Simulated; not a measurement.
# ZrO2: the cost of one run

Program: an electronic-structure code. Level of theory: DFT PBEsol, scalar-relativistic, plane waves, PAW. These are calculated values, not measurements.

17 further runs of the same task are left out: 17 set aside as unsound or not needed.

## 1. The system as given

The structure is orthorhombic, space group Pnma (No. 62). The conventional cell has a = 5.633 Å, b = 3.388 Å, c = 6.589 Å, α = 90.00°, β = 90.00°, γ = 90.00°. Around Zr (site symmetry m) lie 7 O at 2.17 to 2.31 Å. Around O (site symmetry m) lie 3 Zr at 2.19 to 2.31 Å. O (site symmetry m) has 4 Zr at 2.17 to 2.19 Å as nearest neighbours.

As a file:

```xyz
12
Lattice="5.6327 0.0000 0.0000 0.0000 3.3880 0.0000 0.0000 0.0000 6.5892" Properties=species:S:1:pos:R:3 pbc="T T T"
Zr    4.2332    0.8470    0.7144
Zr    1.3995    2.5410    5.8748
Zr    1.4168    0.8470    2.5802
Zr    4.2159    2.5410    4.0090
O     5.5089    2.5410    2.2454
O     0.1238    0.8470    4.3439
O     2.6926    2.5410    1.0492
O     2.9402    0.8470    5.5400
O     4.8483    2.5410    6.0851
O     0.7844    0.8470    0.5041
O     2.0319    2.5410    3.7987
O     3.6008    0.8470    2.7905
```

The structure comes from the Materials Project (structure only).

## 6. The grid

Atoms count from 1 in the order of the input.

The energy is mapped over a free internal coordinate and the cell.

- shift of O9 along [0 0 1], its symmetry partners moved as symmetry demands (measured in the relaxed cell): 7 values from −0.256 to 0.256 Å
- volume per atom at fixed shape: 7 values from 9.144 to 10.734 Å³

Nothing else is relaxed (all other coordinates fixed). Energies count from the relaxed crystal. Points are written as (first, second).

(The set-up runs are not shown.)

## 7. The run at (−0.256 Å, 10.204 Å³)

input.yaml reads:

```yaml
crystal:
  lattice:
    - [5.6014076529, 0.0, 0.0]
    - [0.0, 3.3483817978, 0.0]
    - [0.0, 0.0, 6.5285922206]
  atoms:
    - { symbol: Zr, position: [0.7532561279, 0.25, 0.1110261119] }
    - { symbol: Zr, position: [0.2467438721, 0.75, 0.8889738881] }
    - { symbol: Zr, position: [0.2532561279, 0.25, 0.3889738881] }
    - { symbol: Zr, position: [0.7467438721, 0.75, 0.6110261119] }
    - { symbol: O, position: [0.9757016428, 0.75, 0.338857752] }
    - { symbol: O, position: [0.0242983572, 0.25, 0.661142248] }
    - { symbol: O, position: [0.4757016428, 0.75, 0.161142248] }
    - { symbol: O, position: [0.5242983572, 0.25, 0.838857752] }
    - { symbol: O, position: [0.8599453482, 0.75, 0.8858869337] }
    - { symbol: O, position: [0.1400546518, 0.25, 0.1141130663] }
    - { symbol: O, position: [0.3599453482, 0.75, 0.6141130663] }
    - { symbol: O, position: [0.6400546518, 0.25, 0.3858869337] }
basis:
  ecutwfc: 520.0
kpoints:
  mp_grid: { grid: [4, 8, 4] }
hamiltonian:
  xc: pbesol
  pseudopotentials: { kind: paw, paw: { folder: soft_1 } }
scf:
  occupations: { method: gaussian, width: 0.05 }
output:
  forces: true
  stress: true
  eigenvalues: true
```

The run is started by

```console
$ dft run input.yaml --threads 4 --pin off --max-ram 8192MiB --backend cpu --events-out ev --progress --plain --runs-dir out
```

Q: Estimate wall time and peak memory on 4 threads of Arm Neoverse N1, shared host.

About 16 s, with a peak of 0.72 GiB.
